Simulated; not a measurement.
Debugging a charge-density difference against the sublattices of TlGeBr3, space group Cm (unnamed code through its Python package).

`tlgebr3.py`:
```python
from dataclasses import dataclass

import dft as az
import numpy as np


@dataclass(frozen=True)
class Settings:
    smearing: str = "cold"
    sigma: float = 0.1
    extra_bands: int = -2
    cutoff_ev: int = 460
    kmesh: tuple[int, ...] = (4, 4, 4)


opts = Settings()

VECTORS = np.array([
    [3.955952, -3.907612, 0.0],
    [3.955952, 3.907612, 0.0],
    [-0.121383, 0.0, 5.550003],
])
SITES = [
    ("Tl", (0.004801, 0.004801, 0.005396)),
    ("Ge", (0.517233, 0.517233, 0.468675)),
    ("Br", (0.497794, 0.989488, 0.483604)),
    ("Br", (0.490433, 0.490433, 0.995217)),
    ("Br", (0.989488, 0.497794, 0.483604)),
]


def build(cell):
    crystal = az.Crystal(lattice=az.Lattice.of(cell))
    for symbol, position in SITES:
        crystal = crystal.atom(symbol, position)
    return crystal


def main() -> None:
    def solve(crystal):
        return (
            crystal.calculation()
            .functional(az.Functional.PBESOL)
            .occupations(opts.smearing, width=opts.sigma)
            .scf(extra_bands=opts.extra_bands)
            .basis(opts.cutoff_ev, grid_basis="typed")
            .kpoints(*opts.kmesh)
            .density()
            .run(threads=1)
        )


    whole = solve(build(VECTORS))
    difference = whole.density().channels[0].density_e_per_ang3.copy()
    binding = whole.report["free_energy_ev"]
    for element in ["Tl", "Ge", "Br"]:
        part = az.Crystal(lattice=az.Lattice.of(VECTORS))
        for symbol, position in SITES:
            if symbol == element:
                part = part.atom(symbol, position)
        alone = solve(part)
        difference -= alone.density().channels[0].density_e_per_ang3
        binding -= alone.report["free_energy_ev"]
        print(f"{element} sublattice: {alone.report['n_electrons']:g} electrons, {alone.report['n_iterations']} iterations")

    voxel = abs(np.linalg.det(VECTORS)) / difference.size
    print(f"energy of the crystal less its unpolarised sublattices: {binding / len(SITES):.4f} eV/atom")
    print(f"net charge of the difference {difference.sum() * voxel:.5f} e, charge rearranged {0.5 * np.abs(difference).sum() * voxel:.3f} e")
    print(f"extremes {difference.min():.4f} and {difference.max():.4f} e/A^3")
    for (symbol, position) in SITES:
        index = tuple(int(round(p * n)) % n for p, n in zip(position, difference.shape))
        print(f"  change of the pseudo-density at the grid point nearest {symbol}: {difference[index]:+.4f} e/A^3")
    profile = difference.mean(axis=(0, 1))
    print("planar mean along the third vector:", np.round(profile[:: max(len(profile) // 12, 1)], 4))


if __name__ == "__main__":
    main()
```

`python tlgebr3.py` gives:
```text
Traceback (most recent call last):
  File "tlgebr3.py", line 78, in <module>
    main()
    ~~~~^^
  File "tlgebr3.py", line 53, in main
    whole = solve(build(VECTORS))
  File "tlgebr3.py", line 49, in solve
    .run(threads=1)
     ~~~^^^^^^^^^^^
  ...
dft.RefusalError: YAML parse error: error: line 21 column 18: invalid u64
  --> <input>:21:18
   |
19 |   xc: pbesol
20 | scf:
21 |   n_extra_bands: -2
   |                  ^ invalid u64
22 |   occupations:
23 |     method: cold
   |
```
(Library frames cut from the traceback.)

What is wrong, and how is it mended?

The fault: a negative count of extra bands. Mended:

```diff
--- before
+++ after
@@ -10,3 +10,3 @@
     sigma: float = 0.1
-    extra_bands: int = -2
+    scf_tol: float = 1e-09
     cutoff_ev: int = 460
@@ -44,3 +44,3 @@
             .occupations(opts.smearing, width=opts.sigma)
-            .scf(extra_bands=opts.extra_bands)
+            .scf(tolerance=opts.scf_tol)
             .basis(opts.cutoff_ev, grid_basis="typed")
```

The mended script runs so:

`python tlgebr3.py` gives:
```text
Tl sublattice: 13 electrons, 8 iterations
Ge sublattice: 14 electrons, 10 iterations
Br sublattice: 21 electrons, 11 iterations
energy of the crystal less its unpolarised sublattices: -2.5887 eV/atom
net charge of the difference -0.00000 e, charge rearranged 0.774 e
extremes -0.0963 and 0.0764 e/A^3
  change of the pseudo-density at the grid point nearest Tl: -0.0265 e/A^3
  change of the pseudo-density at the grid point nearest Ge: -0.0455 e/A^3
  change of the pseudo-density at the grid point nearest Br: -0.0218 e/A^3
  change of the pseudo-density at the grid point nearest Br: -0.0210 e/A^3
  change of the pseudo-density at the grid point nearest Br: -0.0218 e/A^3
planar mean along the third vector: [-0.0003 -0.0018 -0.0012 -0.0013 -0.0016  0.001   0.0047  0.0049  0.0029
 -0.0009 -0.0028 -0.0029 -0.0008  0.0001]
```

Reading the output:
- Spin-orbit coupling, which matters for elements this heavy, is left out.
- The fields are valence quantities on the plane-wave grid; their values near the nuclei depend on the potentials.
- The structure comes from a database of computed cells and needn't be a stable or known phase.
- Charge moved counts every rearrangement, bonding and polarisation too, and is no transfer between atoms; the bare sublattices are artificial references. Values near the nuclei depend on the potentials.
- It ran for 27 s on 1 thread of Arm Neoverse V1, with other jobs on the host, peak memory 0.47 GiB.
